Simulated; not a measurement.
# LiNbO3: Sb on a Li site, part 3 of 4

Aim: put Sb on a Li site into a supercell of LiNbO3 (R-3 host), relax it, and see where its spin, its levels and any extra charge sit.

DFT PBE, scalar-relativistic, plane waves, PAW.

## 4. The neutral defect

Input file input.yaml:

```yaml
crystal:
  lattice:
    - [-5.212, -3.00915, 4.785333]
    - [5.212, -3.00915, 4.785333]
    - [0.0, 6.018299, 4.785333]
  atoms:
    - { symbol: Sb, position: [0.3541869011, 0.3529352401, 0.3678583596], spin: 0.2 }
    - { symbol: Li, position: [0.8569646777, 0.8571383855, 0.3618708204] }
    - { symbol: Li, position: [0.8566225006, 0.3598244542, 0.8605466167] }
    - { symbol: Li, position: [0.3564661923, 0.868287088, 0.8559920255] }
    - { symbol: Li, position: [0.6692718165, 0.1231709031, 0.1295355856] }
    - { symbol: Li, position: [0.1383297238, 0.6669920436, 0.1303675059] }
    - { symbol: Li, position: [0.123446207, 0.1456193529, 0.6700142846] }
    - { symbol: Li, position: [0.6452665046, 0.6330467119, 0.6460256745] }
    - { symbol: Nb, position: [0.1313499896, 0.1369176693, 0.1342238394] }
    - { symbol: Nb, position: [0.6564144075, 0.6563704512, 0.1311854505] }
    - { symbol: Nb, position: [0.6557032397, 0.135287223, 0.6723389277] }
    - { symbol: Nb, position: [0.1349022936, 0.6743076172, 0.6568036725] }
    - { symbol: Nb, position: [0.8467745931, 0.3563203838, 0.3608736996] }
    - { symbol: Nb, position: [0.3641530952, 0.8533485475, 0.3561355372] }
    - { symbol: Nb, position: [0.3504241667, 0.3613070611, 0.8494118888] }
    - { symbol: Nb, position: [0.8708392831, 0.8291246452, 0.8296158439] }
    - { symbol: O, position: [0.0804480462, 0.3861404623, 0.254724767] }
    - { symbol: O, position: [0.5913886722, 0.8953330448, 0.2558575165] }
    - { symbol: O, position: [0.5801284458, 0.3934056393, 0.7563203746] }
    - { symbol: O, position: [0.1095686266, 0.9068310753, 0.7669392873] }
    - { symbol: O, position: [0.2572986933, 0.0918601025, 0.3875425074] }
    - { symbol: O, position: [0.7561942871, 0.5845361655, 0.394077137] }
    - { symbol: O, position: [0.7618208624, 0.0871440844, 0.8866823538] }
    - { symbol: O, position: [0.2558853829, 0.5883695772, 0.8924031441] }
    - { symbol: O, position: [0.3806251648, 0.2525809451, 0.081463274] }
    - { symbol: O, position: [0.891980392, 0.7523172296, 0.0795069053] }
    - { symbol: O, position: [0.8914484198, 0.2567553332, 0.585202596] }
    - { symbol: O, position: [0.4033921772, 0.7541459908, 0.5775652023] }
    - { symbol: O, position: [0.9070487611, 0.1064757186, 0.2412706793] }
    - { symbol: O, position: [0.4147867888, 0.6282010976, 0.2312179755], spin: 0.2 }
    - { symbol: O, position: [0.4179599069, 0.1107572134, 0.7428549675] }
    - { symbol: O, position: [0.905270843, 0.5855557523, 0.750569075] }
    - { symbol: O, position: [0.729665449, 0.4154809956, 0.116132528] }
    - { symbol: O, position: [0.2384935365, 0.9137403755, 0.1091034392] }
    - { symbol: O, position: [0.2323881882, 0.4044527657, 0.6190864857], spin: 0.2 }
    - { symbol: O, position: [0.7512290164, 0.9092333531, 0.6070602684] }
    - { symbol: O, position: [0.6141243097, 0.2344083845, 0.4230309351], spin: 0.2 }
    - { symbol: O, position: [0.1131623943, 0.747838165, 0.4173401602] }
    - { symbol: O, position: [0.1001582981, 0.2440780399, 0.9124323945] }
    - { symbol: O, position: [0.6033296316, 0.7447981181, 0.9104355268] }
magnetization:
  spin_polarized: true
basis:
  ecutwfc: 420
  fft_grid_basis: typed
kpoints:
  mp_grid: { grid: [3, 3, 3] }
hamiltonian:
  xc: pbe
  pseudopotentials: { kind: paw }
scf:
  occupations: { method: gaussian, width: 0.05 }
output:
  forces: true
  stress: false
  eigenvalues: true
  bader: true
  write_density: true
  volumetric_format: npy
  populations: true
```

On the command line:

```sh
dft run input.yaml --threads 4 --pin off --max-ram 10240MiB --backend cpu --events-out ev --progress --plain --runs-dir out
```

The log of the run:

```text
Warning: RAYON_NUM_THREADS=4 ignored (pool sized by the plan → 4); use --threads N
[... 11 set-up lines as earlier in the session ...]
Crystal: 40 atoms, lattice volume = 450.310 Å³
Basis set: ecut = 420 eV, 8769 PW (Γ), exchange–correlation on 108×108×108 points (8 copies of the dense FFT grid, shifted against one another)
Bands: 183, of which v1, the nominal top of the filled ones, is band 142 counted from 1 (141 counted from 0)
[... 2 set-up lines as earlier in the session ...]
Magnetic group: BNS 1.1 (UNI 1), of the structure as read, at distance tolerance 7.7e-5 Å
k-points: 14 of 27 (time reversal used)
[... 9 set-up lines as earlier in the session ...]
Initial density: superposition of atomic densities (chi_scale 0.1, normalization cell, long waves kept (reshape's long-wave potential 0.08 eV rms))
Starting moments: Σ|m| = 0.8 μB on 4 of 40 sites
[... 2 set-up lines as earlier in the session ...]
SCF iter   1: F=—  HF=-57992.315182 eV  |F-HF|=—  |Δ(HF+E_count)|=         —  Δρ=4.08e-2 (↑4.08e-2 ↓3.98e-2)  dr2=3.51e1  dr2_m=9.01e-2  M=0.000 μB ∫|m|=0.103 μB  β_m=0.30  ethr=3.10e-3  ⟨swp⟩=5.1  Hψ=17390  notcnv=0  defer=432
Mixer restart at iter 1: flushing history
preconditioner: auto → Resta (q_TF=auto, 2.527 Å⁻¹)  ε∞=5.1  [insulator: Δε(μ)=0.548 eV  Ē_g=12.058 eV  σ=0.050 eV  W_gap=1.00  n_scr=110 (ndim 8)  ℏωp=24.5 eV  f_vac=0.000  D(μ)=0.00/eV (n_scr^D=0)  ε∞_Penn≈5.1]
spin=Collinear: Resta preconditioning applied to the charge; magnetization (m = ρ↑ − ρ↓) channel mixes plain (no charge-response kernel on spin).
SCF iter   2: F=—  HF=-57988.233173 eV  |F-HF|=—  |Δ(HF+E_count)|=    4.08e0  Δρ=2.29e-2 (↑2.27e-2 ↓2.29e-2)  dr2=9.09e0  dr2_m=4.81e-2  M=0.000 μB ∫|m|=0.076 μB  β_m=0.42  ethr=3.10e-3  ⟨swp⟩=2.0  Hψ=7536  notcnv=0  defer=988
SCF iter   3: F=—  HF=-57990.048219 eV  |F-HF|=—  |Δ(HF+E_count)|=    1.82e0  Δρ=1.25e-2 (↑1.17e-2 ↓1.25e-2)  dr2=1.97e0  dr2_m=1.10e-2  M=0.000 μB ∫|m|=0.039 μB  β_m=0.63  ethr=3.10e-3  ⟨swp⟩=2.0  Hψ=5456  notcnv=0  defer=979
SCF iter   4: F=—  HF=-57991.521496 eV  |F-HF|=—  |Δ(HF+E_count)|=    1.47e0  Δρ=3.56e-3 (↑3.56e-3 ↓3.48e-3)  dr2=1.52e-1  dr2_m=2.51e-5  M=0.000 μB ∫|m|=0.007 μB  β_m=0.67  ethr=6.92e-4  ⟨swp⟩=2.5  Hψ=8762  notcnv=0  defer=942
SCF iter   5: F=—  HF=-57991.526483 eV  |F-HF|=—  |Δ(HF+E_count)|=   4.99e-3  Δρ=1.42e-3 (↑1.42e-3 ↓1.39e-3)  dr2=3.98e-2  dr2_m=6.02e-6  M=0.000 μB ∫|m|=0.002 μB  β_m=0.76  ethr=5.34e-5  ⟨swp⟩=2.0  Hψ=8096  notcnv=0  defer=942
SCF iter   6: F=—  HF=-57991.539700 eV  |F-HF|=—  |Δ(HF+E_count)|=   1.32e-2  Δρ=1.03e-3 (↑1.03e-3 ↓1.03e-3)  dr2=1.86e-2  dr2_m=9.81e-7  M=0.000 μB ∫|m|=0.000 μB  β_m=0.66  ethr=1.40e-5  ⟨swp⟩=2.0  Hψ=7882  notcnv=0  defer=942
SCF iter   7: F=—  HF=-57991.539064 eV  |F-HF|=—  |Δ(HF+E_count)|=   6.35e-4  Δρ=3.14e-4 (↑3.05e-4 ↓3.14e-4)  dr2=1.85e-3  dr2_m=8.71e-7  M=0.000 μB ∫|m|=0.001 μB  β_m=0.81  ethr=6.53e-6  ⟨swp⟩=2.0  Hψ=7352  notcnv=0  defer=942
SCF iter   8: F=—  HF=-57991.540986 eV  |F-HF|=—  |Δ(HF+E_count)|=   1.92e-3  Δρ=1.44e-4 (↑1.44e-4 ↓1.43e-4)  dr2=5.23e-4  dr2_m=1.52e-8  M=0.000 μB ∫|m|=0.000 μB  β_m=0.78  ethr=6.50e-7  ⟨swp⟩=2.0  Hψ=7859  notcnv=0  defer=942
SCF iter   9: F=—  HF=-57991.541031 eV  |F-HF|=—  |Δ(HF+E_count)|=   4.40e-5  Δρ=6.82e-5 (↑6.82e-5 ↓6.80e-5)  dr2=9.77e-5  dr2_m=3.82e-9  M=0.000 μB ∫|m|=0.000 μB  β_m=0.77  ethr=1.84e-7  ⟨swp⟩=2.0  Hψ=7030  notcnv=0  defer=942
SCF iter  10: F=—  HF=-57991.541093 eV  |F-HF|=—  |Δ(HF+E_count)|=   6.29e-5  Δρ=2.94e-5 (↑2.94e-5 ↓2.90e-5)  dr2=1.64e-5  dr2_m=2.02e-9  M=0.000 μB ∫|m|=0.000 μB  β_m=0.78  ethr=3.44e-8  ⟨swp⟩=2.0  Hψ=7224  notcnv=0  defer=942
SCF iter  11: F=—  HF=-57991.541103 eV  |F-HF|=—  |Δ(HF+E_count)|=   9.28e-6  Δρ=1.60e-5 (↑1.60e-5 ↓1.60e-5)  dr2=4.78e-6  dr2_m=3.77e-10  M=0.000 μB ∫|m|=0.000 μB  β_m=0.74  ethr=5.79e-9  ⟨swp⟩=2.0  Hψ=7452  notcnv=0  defer=942
SCF iter  12: F=—  HF=-57991.541104 eV  |F-HF|=—  |Δ(HF+E_count)|=   1.21e-6  Δρ=5.40e-6 (↑5.40e-6 ↓5.32e-6)  dr2=6.08e-7  dr2_m=9.95e-11  M=0.000 μB ∫|m|=0.000 μB  β_m=0.79  ethr=1.68e-9  ⟨swp⟩=2.0  Hψ=7389  notcnv=0  defer=942
SCF iter  13: F=—  HF=-57991.541104 eV  |F-HF|=—  |Δ(HF+E_count)|=   4.48e-7  Δρ=2.72e-6 (↑2.70e-6 ↓2.72e-6)  dr2=1.71e-7  dr2_m=1.34e-11  M=0.000 μB ∫|m|=0.000 μB  β_m=0.76  ethr=2.14e-10  ⟨swp⟩=2.0  Hψ=7758  notcnv=0  defer=942
SCF iter  14: F=-57991.541104 eV  HF=-57991.541104 eV  |F-HF|=2.27e-8  |Δ(HF+E_count)|=   6.02e-8  Δρ=1.55e-6 (↑1.54e-6 ↓1.55e-6)  dr2=4.76e-8  dr2_m=4.72e-13  M=0.000 μB ∫|m|=0.000 μB  ethr=3.52e-11  ⟨swp⟩=9.1  Hψ=22994  notcnv=0
SCF 1 converged in 14 iterations: F = -57991.541104 eV  dr2 = 4.76e-8
WARN: the starting moments were not kept: the SCF closed with an absolute magnetisation of 1.1e-6 μB, where they sum to 0.8 μB in size (4 sites). That is at most 0.1 of that sum. Measured as dr2_m measures the in/out step, that magnetisation stands 9.6e-14 eV from none, at or under the dr2_threshold of 1.0e-7 eV: it is no larger than a step whose dr2_m would equal this threshold. The system may hold no moment; this SCF shows only that its start led to no more than that. To try another start: raise the starting moments (crystal.atoms[].spin, magnetization.per_species, magnetization.initial_magnetization, or on a non-collinear deck that types none of these the spinor_matrix: blocks that start its atoms; where the total moment is fixed, keep their sum and leave initial_magnetization as it is; typed ones take the place of any that the run laid by itself, positive ones on a crystal's lanthanoids without a Hubbard term where scf.initial_density.shell_occupations: [] is typed) or, if the notice of its spin-set hold's release reads "site moments contracting" or "site moments show no strong build", lengthen the hold (scf.mixing.spin_hold: { on: { confirm: 4 } }). Each may lead to a state that holds a moment. A second SCF, from the converged charge density, with the starting moments and any scf.initial_density.shell_occupations laid on it anew, would have followed, and was not run: the deck does not ask for one (magnetization.retry_lost_moments is false, the default). To let it run, set magnetization.retry_lost_moments: true and run the deck again, where that key's refused combinations let it; where memory then withholds it, that run's warning says so.
SCF converged after 14 iterations
Magnetization: 0.0000 μB (142.0000 up, 142.0000 down)
Absolute magnetization: 0.0000 μB (∫|ρ↑−ρ↓|, with the PAW one-centre terms)
Spin contamination: 0.0000 ħ² per cell (⟨S²⟩ above its minimum at these occupations)
Per-site moments (μB) at R_I (Å): [(2.3000671761395532e-10, 0.8785428285041507), (8.641345008963351e-11, 0.8450494177729395), (4.0689659702832947e-10, 0.7916897207221459), (9.178322686780012e-11, 0.8500968063651173), (2.812087208074714e-10, 0.8152910984867271), (7.660641987128804e-10, 0.8299637514727908), (1.1046135518214243e-9, 0.7971944231556581), (3.8328349243279167e-10, 0.8446328462195243), (-4.355000890389356e-9, 0.7663132535939952), (1.558184466080367e-8, 0.7595038350808498), (2.3958855964124595e-8, 0.7771863387401761), (2.2343301277815968e-9, 0.7830485768204924), (1.43572801430478e-9, 0.7689646464166454), (4.798262051180166e-9, 0.7613996573432544), (6.071260698560827e-9, 0.7749942576656601), (1.1148783353052709e-8, 0.8165133001284464), (3.247455580356621e-8, 0.7983387127417645), (-8.327482822495664e-10, 0.7809407956752922), (-1.449331529171598e-8, 0.7749942576656601), (-8.807391440909663e-9, 0.7971944231556581), (4.771212588571418e-8, 0.8137840816698776), (-8.442528011777444e-9, 0.7689646464166454), (-2.006570323801279e-8, 0.7814654198749917), (-9.678842945990975e-9, 0.7755264813105455), (3.0143821685939054e-8, 0.7966958943353185), (-9.363983569548358e-9, 0.8165133001284464), (-1.1119532811903613e-8, 0.773762520641637), (-3.974068538379244e-9, 0.7613996573432544), (1.8030371535439498e-9, 0.7729051666463531), (-9.87478326491189e-8, 0.8142865865775344), (-9.694526897319103e-9, 0.7771863387401761), (-1.786738287577108e-8, 0.7916897207221459), (-5.475996423295013e-9, 0.7844360463985649), (4.4989160883543045e-9, 0.7672359293972872), (-7.757232213036583e-8, 0.8440083198246956), (-2.0030773354092637e-8, 0.7920849735335554), (-6.548227957866775e-8, 0.8434279089228303), (-4.650445919016487e-9, 0.7830485768204924), (-1.1702294205089116e-9, 0.7663132535939952), (-1.271458600166707e-8, 0.7595038350808498)]
Free energy (F): -57991.541104 eV
Harris-Foulkes:  -57991.541104 eV  (|F-HF|=2.27e-8)
Internal energy: -57991.541104 eV  (E = F + TS)
E sigma→0 (E₀):  -57991.541104 eV
Fermi energy:    10.570294 eV
--- Per-component energies (eV) ---
  E_band       = -2190.083214
  E_kinetic    = 7739.509733
  E_local      = -19633.509822  (includes V_loc(G=0)·N_el)
  E_nonlocal   = 2204.189383
  E_hartree    = 6977.397348
  E_xc         = -3402.125381
  E_vxc        = -4172.467441  (∫ρ·V_xc dr)
  E_paw        = -33089.623579  (= ΣΔE_a)
  E_vpaw       = -2282.662000  (= ΣTr[D̂ρ^β])
  E_aug_tail   = 0.058954  (compensation charges beyond the density's cutoff)
  E_ewald      = -18787.437740
  E_smearing   = -0.000000  (= −TS)
  E_closure    = -0.000000  (closes the sum)
  Σ components = -57991.541104   (vs F -57991.541104, Δ=0.00e0)
--- Forces (eV/Å), atoms counted from 1 ---
  atom   1  Sb    -0.02816114     0.02000613    -0.00696939
  atom   2  Li    -0.00469379     0.00378383     0.00113881
  atom   3  Li     0.00575634     0.00428179    -0.00578586
  atom   4  Li     0.00209688    -0.00044211     0.00184911
  atom   5  Li     0.00068740     0.00087117    -0.00478451
  atom   6  Li     0.00416276     0.00126640    -0.00503367
  atom   7  Li     0.00613539    -0.00002735     0.00423358
  atom   8  Li     0.00223016     0.00334103    -0.00305047
  atom   9  Nb    -0.01743726     0.01803241    -0.01243922
  atom  10  Nb    -0.02645241    -0.00766277    -0.01400223
  atom  11  Nb    -0.01110741     0.01577126    -0.00279185
  atom  12  Nb     0.02203369    -0.01286632    -0.01505452
  atom  13  Nb     0.02515300    -0.01993181     0.00968908
  atom  14  Nb     0.02425982     0.00794408    -0.00776292
  atom  15  Nb    -0.02310143    -0.01312071    -0.00328395
  atom  16  Nb    -0.00281712     0.00052525     0.02518181
  atom  17  O     -0.00250375    -0.00202275    -0.00424099
  atom  18  O     -0.01209253    -0.00713644    -0.00241214
  atom  19  O      0.01471435     0.02014152     0.00450519
  atom  20  O      0.00107171     0.01089896    -0.00478110
  atom  21  O      0.02524084    -0.01198435     0.01246003
  atom  22  O     -0.01376390     0.00911661    -0.00427815
  atom  23  O     -0.02572654     0.00901765     0.00203831
  atom  24  O     -0.00897441    -0.00797854    -0.00045034
  atom  25  O      0.00766512    -0.01149760    -0.00112326
  atom  26  O      0.00616326    -0.02538017    -0.00667764
  atom  27  O     -0.00203985    -0.00213259    -0.00741296
  atom  28  O     -0.00093500    -0.00180961    -0.00796703
  atom  29  O     -0.00143019    -0.01222772     0.00845435
  atom  30  O      0.00548415    -0.01299067     0.01200490
  atom  31  O      0.01848656     0.00205055    -0.00194592
  atom  32  O     -0.00441207    -0.00755593     0.00532891
  atom  33  O      0.00313068     0.00145543     0.00849378
  atom  34  O      0.01005783    -0.00638418     0.00799661
  atom  35  O      0.00672957     0.01459893     0.00137132
  atom  36  O     -0.00557971     0.00680209     0.00062844
  atom  37  O      0.01489264    -0.00599994    -0.00711612
  atom  38  O     -0.00905628     0.02373466     0.01410346
  atom  39  O     -0.00890173    -0.00381831     0.00721668
  atom  40  O      0.00299908    -0.00066405     0.00267597
  max |Σ_I F_I| component: 3.53e-5 eV/Å
--- Band table (eV; the first three rows and the last of 28) ---
  k-point 0 ↑: bands = ["-46.8852", "-46.8677", "-46.8523", "-46.8253", "-46.7940", "-46.7907", "-45.7935", "-45.6039", "-35.4169", "-35.3961", "-35.3559", "-35.1933", "-35.1624", "-35.0903", "-35.0320", "-23.3675", "-23.3512", "-23.3383", "-23.3185", "-23.2900", "-23.2262", "-23.1427", "-23.1117", "-23.0674", "-23.0368", "-23.0207", "-23.0081", "-22.9723", "-22.9585", "-22.9413", "-22.9214", "-22.9019", "-22.8666", "-22.4221", "-22.2611", "-22.1584", "-21.8944", "-21.5799", "-21.2470", "-20.2779", "-20.2660", "-20.2583", "-20.2382", "-20.2339", "-10.1015", "-9.3599", "-9.3519", "-9.2531", "-9.0994", "-9.0732", "-9.0279", "-9.0023", "-8.8772", "-8.8555", "-8.8194", "-8.7763", "-8.6977", "-8.6203", "-8.5079", "-8.4574", "-8.4106", "-8.3636", "-8.3251", "-8.2956", "-8.2338", "-8.1099", "-8.0866", "-7.9575", "-0.4921", "2.6545", "2.7181", "2.7510", "2.9849", "3.1769", "3.2260", "3.2769", "3.3123", "3.3637", "3.4322", "3.5703", "3.6054", "3.6544", "3.7466", "3.8057", "3.8327", "3.8398", "3.9093", "3.9738", "4.0033", "4.1010", "4.2271", "4.2569", "4.3553", "4.4651", "4.5502", "4.6441", "4.7108", "4.7886", "4.8821", "4.9373", "5.0080", "5.0387", "5.1492", "5.1817", "5.2975", "5.3688", "5.4394", "5.4755", "5.5016", "5.5649", "5.5683", "5.6737", "5.6828", "5.7559", "5.8776", "5.9236", "5.9832", "5.9908", "6.0221", "6.1844", "6.2287", "6.3072", "6.3814", "6.4418", "6.5191", "6.5593", "6.5940", "6.6128", "6.6373", "6.6904", "6.7051", "6.7583", "6.7671", "6.7886", "6.8351", "6.8386", "6.9464", "6.9785", "7.0191", "7.0670", "8.3973", "10.2010", "11.0806", "11.1735", "11.2229", "11.3401", "11.4118", "11.4714", "11.5381", "11.6547", "11.7212", "11.7941", "11.8077", "11.8532", "11.9171", "12.0133", "12.0606", "12.1470", "12.2115", "12.3984", "12.4078", "12.4873", "12.6881", "12.8656", "13.5480", "13.7477", "13.8690", "14.0208", "14.5510", "14.8553", "14.9510", "15.0390", "15.0684", "15.0924", "15.2139", "15.3640", "15.3893", "15.5224", "15.5483", "15.6267", "15.6965", "15.7376", "15.7883"]
[... 3 lines left out ...]
--- Löwdin populations: 40 sites ---
  site symbol       q [e]    m [muB]
     0     Sb     13.4581    -0.0000
     1     Li      2.2656     0.0000
     2     Li      2.2692     0.0000
     3     Li      2.2684     0.0000
     4     Li      2.2722     0.0000
     5     Li      2.2739     0.0000
     6     Li      2.2773     0.0000
     7     Li      2.2744     0.0000
     8     Nb     11.5094    -0.0000
     9     Nb     11.5287     0.0000
    10     Nb     11.5390     0.0000
    11     Nb     11.7687     0.0000
    12     Nb     11.5069     0.0000
    13     Nb     11.5131     0.0000
    14     Nb     11.5148     0.0000
    15     Nb     11.7609     0.0000
    16      O      6.6913     0.0000
    17      O      6.6870    -0.0000
    18      O      6.6755    -0.0000
    19      O      6.7048    -0.0000
    20      O      6.7159     0.0000
    21      O      6.6783    -0.0000
    22      O      6.6974    -0.0000
    23      O      6.6664    -0.0000
    24      O      6.6869     0.0000
    25      O      6.6988    -0.0000
    26      O      6.6646    -0.0000
    27      O      6.6397    -0.0000
    28      O      6.6968     0.0000
    29      O      6.6759    -0.0000
    30      O      6.6828    -0.0000
    31      O      6.6893    -0.0000
    32      O      6.6867    -0.0000
    33      O      6.6801     0.0000
    34      O      6.7433    -0.0000
    35      O      6.6596    -0.0000
    36      O      6.7233    -0.0000
    37      O      6.6894    -0.0000
    38      O      6.6742    -0.0000
    39      O      6.6394    -0.0000
  spilling = 0.005466 (of n_electrons = 284.000000)
--- Bader charges: 40 sites ---
  site symbol  charge [e]  shift [e]    m [muB]
     0     Sb      2.0310     0.0005     0.0000
     1     Li      0.9066     0.0006     0.0000
     2     Li      0.9011     0.0007     0.0000
     3     Li      0.9043     0.0007     0.0000
     4     Li      0.9051     0.0007     0.0000
     5     Li      0.9055     0.0007     0.0000
     6     Li      0.9004     0.0008     0.0000
     7     Li      0.9038     0.0007     0.0000
     8     Nb      2.6641     0.0066     0.0000
     9     Nb      2.6693     0.0053     0.0000
    10     Nb      2.6739     0.0050     0.0000
    11     Nb      2.2613     0.0024     0.0000
    12     Nb      2.6832     0.0053     0.0000
    13     Nb      2.6744     0.0052     0.0000
    14     Nb      2.6794     0.0051     0.0000
    15     Nb      2.2797     0.0021     0.0000
    16      O     -1.2146     0.0008     0.0000
    17      O     -1.2011     0.0019     0.0000
    18      O     -1.1989     0.0021     0.0000
    19      O     -1.2187     0.0017     0.0000
    20      O     -1.2337     0.0008     0.0000
    21      O     -1.1927     0.0024     0.0000
    22      O     -1.2162     0.0019     0.0000
    23      O     -1.1968     0.0021     0.0000
    24      O     -1.2078     0.0009     0.0000
    25      O     -1.2281     0.0013     0.0000
    26      O     -1.1852     0.0022     0.0000
    27      O     -1.1642     0.0028     0.0000
    28      O     -1.2078     0.0022     0.0000
    29      O     -1.2097     0.0008     0.0000
    30      O     -1.2001     0.0020     0.0000
    31      O     -1.2039     0.0017     0.0000
    32      O     -1.2028     0.0017     0.0000
    33      O     -1.1919     0.0025     0.0000
    34      O     -1.2516     0.0009     0.0000
    35      O     -1.2045     0.0018     0.0000
    36      O     -1.2417     0.0006     0.0000
    37      O     -1.2185     0.0017     0.0000
    38      O     -1.1870     0.0026     0.0000
    39      O     -1.1658     0.0028     0.0000
  estimated error of the sums over rays = 3.5e-4 e
```

It took 3 min on 4 threads of Intel Xeon 6975P-C (Granite Rapids), shared host; peak memory 3 GiB.

Density of the defect cell less that of the perfect one in a lattice plane of the grid's cell (edges 7.69 and 7.69 Å, at 0.364 of the third edge), which holds Sb and Li and Nb and O.

Values in e/Å³, 12 rows by 12 columns:
```
-0.02 -0.02 -0.03 -0.23 -0.52  0.01  0.09  0.19  0.07  0.02 -0.75 -1.65
-0.04 -0.32 -0.26 -0.28  0.07  0.42  0.09  0.10  0.05  0.03  3.09  0.76
 0.03  0.18 -0.32 -0.04  0.13  0.28  0.01  0.00  0.00  0.00  0.03  0.03
 0.03  0.21  0.14  0.01 -0.06 -0.18 -0.06 -0.03 -0.22 -0.46  0.00  0.01
 0.01  0.01  0.02  0.02 -0.04 -0.26 -0.11 -0.04 -0.76 -1.48  0.18  0.01
 0.01  0.03  0.05  0.15  0.36  0.16  0.01 -0.01 -0.10 -0.10  0.15  0.03
 0.06  0.20  0.19  0.83  7.25  0.48  0.17 -0.02 -0.03  0.06  0.14  0.18
 0.03  0.16  0.18  0.82 11.85  2.70  0.17 -0.52 -0.26 -0.04 -0.01 -0.03
-0.01  0.01  0.03  0.18  0.63  0.46  0.03 -0.68  0.69  0.11 -0.07 -0.06
-0.05 -0.02 -0.11 -0.02  0.14  0.06  0.03  0.30  0.70  0.09 -0.09 -0.19
-0.08 -0.03 -0.37  0.25  0.47  0.02  0.01  0.02  0.04  0.01 -0.08 -0.24
-0.02 -0.01 -0.05  0.11  0.09  0.01  0.02  0.03  0.02  0.00 -0.03 -0.06
```
Columns run along the first of these edges and rows up along the second, over one cell in 12 and 12 even steps from the bottom left corner. Atoms in the plane (fractional): Sb at (0.35, 0.37), Li at (0.87, 0.86), Nb at (0.85, 0.36), Nb at (0.36, 0.85), O at (0.25, 0.08).

(Part 3 of 4 ends here.)
